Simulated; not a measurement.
# Cs2InHgBr6: one candidate structure, part 3 of 4

Where does Cs2InHgBr6 go from the start given, structure listed in a database for this formula (Fm-3m, No. 225)?

DFT PBEsol, scalar-relativistic, plane waves, PAW. Earlier steps stand in the parts before.

**5. Can this result be trusted?**

The program finished normally. That alone doesn't make the input a sound one.

The suspect setting: kpoints.mp_grid.grid is [1, 1, 1]. One k-point can't sample the Brillouin zone of so small a cell.

To undo it: set kpoints.mp_grid.grid to [6, 6, 6].

| run | ending | energy change | pressure (GPa) | gap (eV) | force (eV/Å) | cycles | time |
| --- | --- | --- | --- | --- | --- | --- | --- |
| step 3 | converged | 0 | 0.0 | 0.00 | 0.01 | - | 2.5 min |
| altered | converged | +290.6 meV/atom | 0.0 | 0.00 | 0.00 | - | 21 s |

Changing the k-point mesh moves the energy by +290.6 meV/atom, and the final volume goes from 346.01 to 437.50 Å³. The energy is not variational in the mesh, so the sign tells nothing. Cost: 21 s against 2.5 min.

**6. Second relaxation**

The input, input.yaml:

```yaml
crystal:
  lattice:
    - [0.0, 5.5721108159, 5.5721108159]
    - [5.5721108159, 0.0, 5.5721108159]
    - [5.5721108159, 5.5721108159, 0.0]
  atoms:
    - { symbol: Cs, position: [0.75, 0.75, 0.75] }
    - { symbol: Cs, position: [0.25, 0.25, 0.25] }
    - { symbol: In, position: [0.0, 0.0, 0.0] }
    - { symbol: Hg, position: [0.5, 0.5, 0.5] }
    - { symbol: Br, position: [0.7559164664, 0.2440835336, 0.2440835336] }
    - { symbol: Br, position: [0.2440835336, 0.2440835336, 0.7559164664] }
    - { symbol: Br, position: [0.2440835336, 0.7559164664, 0.7559164664] }
    - { symbol: Br, position: [0.2440835336, 0.7559164664, 0.2440835336] }
    - { symbol: Br, position: [0.7559164664, 0.2440835336, 0.7559164664] }
    - { symbol: Br, position: [0.7559164664, 0.7559164664, 0.2440835336] }
basis:
  ecutwfc: 420
kpoints:
  mp_grid: { grid: [6, 6, 6] }
hamiltonian:
  xc: pbesol
scf:
  occupations: { method: gaussian, width: 0.1 }
output:
  forces: true
  stress: true
  eigenvalues: true
relax:
  adjacent_minimum: "off"
  f_tol: 0.01
  max_steps: 80
  cell: { stress_tol: 0.05 }
```

Launch:

```bash
> dft run input.yaml --threads 1 --pin off --max-ram 2560MiB --backend cpu --events-out ev --progress --plain --runs-dir out
```

The program printed:

```text
Warning: RAYON_NUM_THREADS=1 ignored (pool sized by the plan → 1); use --threads N
Engine: dft, aarch64-unknown-linux-gnu
Pseudopotentials: kind: paw
Pseudopotential: Cs, paw, valence charge 9, recommended cutoff 420 eV (normal), Cs.paw
Pseudopotential: In, paw, valence charge 13, recommended cutoff 420 eV (normal), In.paw
Pseudopotential: Hg, paw, valence charge 20, recommended cutoff 420 eV (normal), Hg.paw
Pseudopotential: Br, paw, valence charge 7, recommended cutoff 420 eV (normal), Br.paw
Functional definition: PBEsol
  exchange = pbesol_x
  correlation = pbesol_c
Crystal: 10 atoms, lattice volume = 346.010 Å³
Basis set: ecut = 420 eV, 6735 PW (Γ), exchange–correlation on 108×108×108 points (8 copies of the dense FFT grid, shifted against one another)
Bands: 57, of which v1, the nominal top of the filled ones, is band 47 counted from 1 (46 counted from 0)
Symmetry: 48 space group operations
Space group: Fm-3m (ITA 225), of the structure as read, at distance tolerance 7.0e-5 Å
k-points: 16 of 216
Non-local potential: Cs, projectors of the file, l = 0: 3, l = 1: 2, l = 2: 2, l = 3: 2
Non-local potential: In, projectors of the file, l = 0: 2, l = 1: 2, l = 2: 2, l = 3: 2
Non-local potential: Hg, projectors of the file, l = 0: 3, l = 1: 2, l = 2: 2, l = 3: 1
Non-local potential: Br, projectors of the file, l = 0: 2, l = 1: 2, l = 2: 2
PAW form: soft (Blöchl's): semilocal exchange-correlation on the pseudo side does not see the compensation charge
PAW frozen core: Cs, regenerated for the run's functional, and the local potential with it (the file was generated under x = pbe(κ = 0.804, μ = 0.2195149727645171), c = pbe(β = 0.06672455060314922))
PAW frozen core: In, regenerated for the run's functional, and the local potential with it (the file was generated under x = pbe(κ = 0.804, μ = 0.2195149727645171), c = pbe(β = 0.06672455060314922))
PAW frozen core: Hg, regenerated for the run's functional, and the local potential with it (the file was generated under x = pbe(κ = 0.804, μ = 0.2195149727645171), c = pbe(β = 0.06672455060314922))
PAW frozen core: Br, regenerated for the run's functional, and the local potential with it (the file was generated under x = pbe(κ = 0.804, μ = 0.2195149727645171), c = pbe(β = 0.06672455060314922))
PAW one-centre angular grid: Cs, 194 points (default); XC on 64 Gauss nodes
PAW one-centre angular grid: In, 590 points (default); XC on 64 Gauss nodes
PAW one-centre angular grid: Hg, 590 points (default); XC on 64 Gauss nodes
PAW one-centre angular grid: Br, 110 points (default); XC on 64 Gauss nodes
Initial density: superposition of atomic densities (neutral atoms: chi_scale 0, normalization atom), corrected by the library's trained network
Initial wavefunctions: pseudopotential atomic-orbital guess
Functional: x = pbesol(κ = 0.804, μ = 0.12345679012345678), c = pbesol(β = 0.046)
SCF iter   1: F=—  HF=-46795.296208 eV  |F-HF|=—  |Δ(HF+E_count)|=         —  Δρ=2.54e-3  dr2=2.77e-2  ethr=1.77e-3  ⟨swp⟩=11.3  Hψ=4769  notcnv=0  defer=9
preconditioner: auto → LDOS  [insulator: Δε(μ)=0.114 eV  Ē_g=11.715 eV  σ=0.100 eV  W_gap=0.51  n_scr=58 (ndim 8)  ℏωp=18.0 eV  f_vac=0.033  D(μ)=1.89/eV (n_scr^D=8)  ε∞_Penn≈3.4  β→1.0]
SCF iter   2: F=—  HF=-46795.294629 eV  |F-HF|=—  |Δ(HF+E_count)|=   1.58e-3  Δρ=1.29e-3  dr2=6.55e-3  ethr=2.98e-5  ⟨swp⟩=2.1  Hψ=1808  notcnv=0  defer=15
SCF iter   3: F=—  HF=-46795.292505 eV  |F-HF|=—  |Δ(HF+E_count)|=   2.12e-3  Δρ=5.99e-4  dr2=1.07e-3  ethr=7.05e-6  ⟨swp⟩=2.4  Hψ=1606  notcnv=0  defer=15
SCF iter   4: F=—  HF=-46795.292125 eV  |F-HF|=—  |Δ(HF+E_count)|=   3.80e-4  Δρ=1.14e-4  dr2=6.28e-5  ethr=1.15e-6  ⟨swp⟩=2.8  Hψ=1560  notcnv=0  defer=15
SCF iter   5: F=—  HF=-46795.292025 eV  |F-HF|=—  |Δ(HF+E_count)|=   9.95e-5  Δρ=4.24e-5  dr2=8.31e-6  ethr=6.76e-8  ⟨swp⟩=2.6  Hψ=1504  notcnv=0  defer=15
SCF iter   6: F=—  HF=-46795.292024 eV  |F-HF|=—  |Δ(HF+E_count)|=   1.86e-6  Δρ=1.59e-5  dr2=1.35e-6  ethr=8.94e-9  ⟨swp⟩=2.0  Hψ=1532  notcnv=0  defer=15
SCF iter   7: F=—  HF=-46795.292023 eV  |F-HF|=—  |Δ(HF+E_count)|=   3.24e-7  Δρ=5.71e-6  dr2=2.20e-7  ethr=1.45e-9  ⟨swp⟩=2.0  Hψ=1442  notcnv=0  defer=15
SCF iter   8: F=-46795.292023 eV  HF=-46795.292023 eV  |F-HF|=1.25e-8  |Δ(HF+E_count)|=   6.35e-8  Δρ=1.53e-6  dr2=1.75e-8  ethr=1.08e-10  ⟨swp⟩=14.2  Hψ=4433  notcnv=0
SCF 1 converged in 8 iterations: F = -46795.292023 eV  dr2 = 1.75e-8
relax step   1: F+E_penalty+E_count = -46795.29202313 eV  Δ(F+E_penalty+E_count) = +0.000e0 eV  max|allowed force component| = 5.549e-3 eV/Å  Δτ_max = 0.0000 Å  P = -0.021 GPa  Ω = 346.010 Å³  (8 SCF iters, dr2 threshold 1.00e-7 eV, accepted)
Initial density: handed on by an earlier stage of this run
Initial wavefunctions: pseudopotential atomic-orbital guess (no wavefunctions were taken with the density)
iter 1 solved again at ethr=1.41e-6 eV; its pass at ethr=3.10e-3 eV (dr2=1.31e-3 eV) is discarded
SCF iter   1: F=—  HF=-46795.292104 eV  |F-HF|=—  |Δ(HF+E_count)|=         —  Δρ=3.04e-6  dr2=2.86e-8  ethr=1.41e-6  ⟨swp⟩=3.2  Hψ=7251  notcnv=0
eigensolver tolerance schedule: the retry pair's looser diagonalisation over-reported the residual by 45727.93 of it (diagonalisation noise at an unbounded share of the residual, at the tolerance the schedule requests for it); recorded, not acted on — ethr = c·dr2/N_el stays at c = 1.0e-1
preconditioner: auto → LDOS  [insulator: Δε(μ)=0.115 eV  Ē_g=11.727 eV  σ=0.100 eV  W_gap=0.51  n_scr=58 (ndim 8)  ℏωp=18.0 eV  f_vac=0.030  D(μ)=1.89/eV (n_scr^D=8)  ε∞_Penn≈3.3  β→1.0]
SCF iter   2: F=—  HF=-46795.292023 eV  |F-HF|=—  |Δ(HF+E_count)|=   8.05e-5  Δρ=3.24e-6  dr2=2.71e-8  ethr=3.07e-11  ⟨swp⟩=4.2  Hψ=3007  notcnv=0
SCF iter   3: F=—  HF=-46795.292023 eV  |F-HF|=—  |Δ(HF+E_count)|=   7.99e-9  Δρ=1.21e-6  dr2=3.84e-9  ethr=2.91e-11  ⟨swp⟩=2.7  Hψ=1783  notcnv=0
SCF iter   4: F=—  HF=-46795.292023 eV  |F-HF|=—  |Δ(HF+E_count)|=  7.42e-10  Δρ=4.11e-7  dr2=4.79e-10  ethr=4.13e-12  ⟨swp⟩=2.0  Hψ=1529  notcnv=0
SCF iter   5: F=—  HF=-46795.292023 eV  |F-HF|=—  |Δ(HF+E_count)|=  1.02e-10  Δρ=2.98e-7  dr2=1.62e-10  ethr=1.00e-12  ⟨swp⟩=2.0  Hψ=1544  notcnv=0
SCF iter   6: F=-46795.292023 eV  HF=-46795.292023 eV  |F-HF|=2.18e-11  |Δ(HF+E_count)|=  5.09e-11  Δρ=1.35e-7  dr2=3.53e-11  ethr=1.00e-12  ⟨swp⟩=9.9  Hψ=3924  notcnv=0
SCF 2 converged in 6 iterations: F = -46795.292023 eV  dr2 = 3.53e-11
relax step   2: F+E_penalty+E_count = -46795.29202314 eV  Δ(F+E_penalty+E_count) = -9.277e-9 eV  max|allowed force component| = 5.587e-3 eV/Å  Δτ_max = 0.0000 Å  P = -0.021 GPa  Ω = 346.010 Å³  stress off target by 2.14e-2 GPa  SCF on the basis re-selected at this cell (its energy is not comparable with the rows above)  (6 SCF iters)
basis re-selected at this cell: Δ(F+E_penalty+E_count) = -9.277e-9 eV, ΔP = -0.000 GPa vs the last step (what re-selecting the basis moved, of the pressure what is left beyond the Pulay correction that the steps carried, after the strain that the cell walked since its last selection, with what the two solves' SCF thresholds leave and, on support functions, any second-order correction that the steps lacked; it is no measure of the basis error at this ecutwfc). This SCF's stress stands 2.14e-2 GPa from its target on what of the cell is left free (relax.cell.stress_tol is 5.00e-2 GPa) and its largest allowed force component is 5.59e-3 eV/Å (relax.f_tol is 1.00e-2 eV/Å): within both
SCF converged after 6 iterations
Free energy (F): -46795.292023 eV
Harris-Foulkes:  -46795.292023 eV  (|F-HF|=2.18e-11)
Internal energy: -46795.282591 eV  (E = F + TS)
E sigma→0 (E₀):  -46795.287307 eV
Entropy (-TS):   -0.009432 eV (-0.943 meV/atom)
Fermi energy:    5.039097 eV
--- Per-component energies (eV) ---
  E_band       = -831.003741
  E_kinetic    = 1931.341561
  E_local      = -7804.944288  (includes V_loc(G=0)·N_el)
  E_nonlocal   = 933.706339
  E_hartree    = 3103.938263
  E_xc         = -2345.707754
  E_vxc        = -1235.416427  (∫ρ·V_xc dr)
  E_paw        = -37071.608385  (= ΣΔE_a)
  E_vpaw       = -863.568599  (= ΣTr[D̂ρ^β])
  E_aug_tail   = 0.000971  (compensation charges beyond the density's cutoff)
  E_ewald      = -5543.415794
  E_core_change = 1.406496  (= ΣΔE_core)
  E_smearing   = -0.009432  (= −TS)
  E_closure    = -0.000000  (closes the sum)
  Σ components = -46795.292023   (vs F -46795.292023, Δ=0.00e0)
--- Forces (eV/Å), atoms counted from 1 ---
  atom   1  Cs     0.00000000    -0.00000000    -0.00000000
  atom   2  Cs    -0.00000000    -0.00000000     0.00000000
  atom   3  In    -0.00000000     0.00000000    -0.00000000
  atom   4  Hg     0.00000000    -0.00000000     0.00000000
  atom   5  Br     0.00558728    -0.00000000     0.00000000
  atom   6  Br    -0.00000000    -0.00000000     0.00558728
  atom   7  Br    -0.00558728     0.00000000    -0.00000000
  atom   8  Br     0.00000000     0.00558728     0.00000000
  atom   9  Br    -0.00000000    -0.00558728    -0.00000000
  atom  10  Br     0.00000000     0.00000000    -0.00558728
  max |Σ_I F_I| component: 5.64e-18 eV/Å
--- Stress (GPa, compression-positive) ---
       -0.021391      -0.000000       0.000000
       -0.000000      -0.021391      -0.000000
       -0.000000       0.000000      -0.021391
  P = ⅓ Tr σ = -0.0214 GPa (-0.214 kbar)
--- Band table (eV; the first three rows and the last of 16) ---
  k-point 0: bands = ["-109.5270", "-57.9440", "-57.9440", "-57.9440", "-16.3099", "-16.3023", "-10.3796", "-10.3796", "-10.3055", "-9.8544", "-9.8544", "-9.8544", "-9.6712", "-9.6712", "-9.6712", "-9.0596", "-9.0596", "-3.2172", "-3.2172", "-3.2172", "-3.1364", "-3.1364", "-3.1364", "-2.3689", "-1.7461", "-1.7461", "-1.4726", "-1.4726", "-1.4726", "0.4053", "0.4053", "0.4053", "1.8336", "1.8336", "1.8336", "2.3436", "2.5450", "2.5450", "2.5450", "2.8071", "2.8071", "2.8071", "3.1974", "3.1974", "3.1974", "3.2432", "3.2432", "7.9515", "7.9515", "7.9515", "8.0549", "8.6771", "8.8069", "8.8069", "9.5175", "9.8034", "9.8034"]
  k-point 1: bands = ["-109.5270", "-57.9440", "-57.9440", "-57.9440", "-16.3093", "-16.3027", "-10.3825", "-10.3825", "-10.2826", "-9.8871", "-9.8484", "-9.8484", "-9.6712", "-9.6712", "-9.6711", "-9.0637", "-9.0637", "-3.2056", "-3.2056", "-3.1892", "-3.1352", "-3.1352", "-3.1213", "-2.2481", "-1.7783", "-1.7783", "-1.4769", "-1.4733", "-1.4733", "0.0726", "0.5610", "0.5610", "1.7814", "1.8478", "1.8478", "2.1665", "2.4862", "2.4862", "2.5824", "2.7944", "2.7944", "2.9798", "2.9798", "3.1492", "3.1692", "3.1692", "3.2845", "7.3616", "8.3022", "8.3213", "8.3213", "8.9833", "8.9833", "8.9981", "9.6946", "9.9626", "9.9626"]
  k-point 2: bands = ["-109.5270", "-57.9440", "-57.9440", "-57.9440", "-16.3077", "-16.3039", "-10.3883", "-10.3883", "-10.2207", "-9.9685", "-9.8365", "-9.8365", "-9.6711", "-9.6711", "-9.6711", "-9.0722", "-9.0722", "-3.1780", "-3.1780", "-3.1368", "-3.1368", "-3.1294", "-3.0927", "-1.9144", "-1.8374", "-1.8374", "-1.4865", "-1.4747", "-1.4747", "-0.5660", "0.9816", "0.9816", "1.6748", "1.8730", "1.8730", "1.9335", "2.3114", "2.3114", "2.3876", "2.3876", "2.6860", "2.8735", "2.8735", "3.0244", "3.0672", "3.0672", "4.1862", "6.3664", "8.8663", "9.1756", "9.1756", "9.3474", "9.3982", "9.3982", "10.1891", "10.4030", "10.4030"]
  k-point 15: bands = ["-109.5270", "-57.9440", "-57.9440", "-57.9440", "-16.3061", "-16.3049", "-10.4463", "-10.3841", "-10.1528", "-9.8919", "-9.8625", "-9.8606", "-9.6711", "-9.6711", "-9.6711", "-9.1535", "-9.0658", "-3.1369", "-3.1343", "-3.1169", "-3.1086", "-3.1002", "-3.0873", "-2.2951", "-1.8084", "-1.4910", "-1.4815", "-1.4766", "-0.8203", "-0.4686", "0.5540", "0.6640", "1.3919", "1.5620", "1.7154", "2.1300", "2.1690", "2.2002", "2.2509", "2.4141", "2.5461", "2.5965", "2.6629", "2.7749", "2.9949", "3.0537", "5.8165", "6.6275", "9.1016", "9.5257", "9.8552", "9.9873", "10.2418", "10.2579", "10.3488", "10.5055", "10.5232"]
--- Relaxed structure (1 steps of the walk, 1 accepted, 1 SCFs on fresh bases) ---
  F+E_penalty+E_count = -46795.29202314 eV   max|allowed force component| = 5.587e-3 eV/Å   (the final SCF, on the basis selected at the relaxed cell)
  cell:  # Å, volume = 346.0105 Å³
    - [0.0, 5.5721108159, 5.5721108159]
    - [5.5721108159, 0.0, 5.5721108159]
    - [5.5721108159, 5.5721108159, 0.0]
  atoms:
    - { symbol: Cs, position: [0.75, 0.75, 0.75] }
    - { symbol: Cs, position: [0.24999999999999997, 0.24999999999999997, 0.24999999999999997] }
    - { symbol: In, position: [0.0, 0.0, 0.0] }
    - { symbol: Hg, position: [0.49999999999999994, 0.49999999999999994, 0.49999999999999994] }
    - { symbol: Br, position: [0.7559164664, 0.24408353359999996, 0.24408353359999996] }
    - { symbol: Br, position: [0.24408353359999999, 0.24408353359999999, 0.7559164663999999] }
    - { symbol: Br, position: [0.2440835336, 0.7559164663999999, 0.7559164663999998] }
    - { symbol: Br, position: [0.24408353359999996, 0.7559164664, 0.24408353359999996] }
    - { symbol: Br, position: [0.7559164663999999, 0.2440835336, 0.7559164663999998] }
    - { symbol: Br, position: [0.7559164663999999, 0.7559164663999999, 0.2440835336] }
```

Run time: 58 s. Hardware: 1 thread of Arm Neoverse V1, shared host; peak memory 0.72 GiB.

Step by step:

```
step  energy from step 1 (eV/cell)  largest force component (eV/Å)  pressure (GPa)  volume (Å³)
   1                        0.0000                          0.0055           -0.02       346.01
   2                        0.0000                          0.0056           -0.02       346.01
```

Step 1 is the start. Step 2 repeats the geometry before it on a plane-wave basis chosen anew for that cell, so its energy need not be comparable with the rows above.

Lengths and angles in the start's conventional setting:

|  | before | after | change |
| --- | --- | --- | --- |
| a (Å) | 11.144 | 11.144 | 0.0 % |
| b (Å) | 11.144 | 11.144 | 0.0 % |
| c (Å) | 11.144 | 11.144 | 0.0 % |
| volume (Å³/atom) | 34.60 | 34.60 | 0.0 % |
| shortest distance (Å) | 2.720 | 2.720 | 0.0 % |
| space group (0.01 Å) | Fm-3m | Fm-3m | same |

Forces and stress were held to the start's 48 operations: a distortion of lower symmetry was not tested.

[end of part 3 of 4]
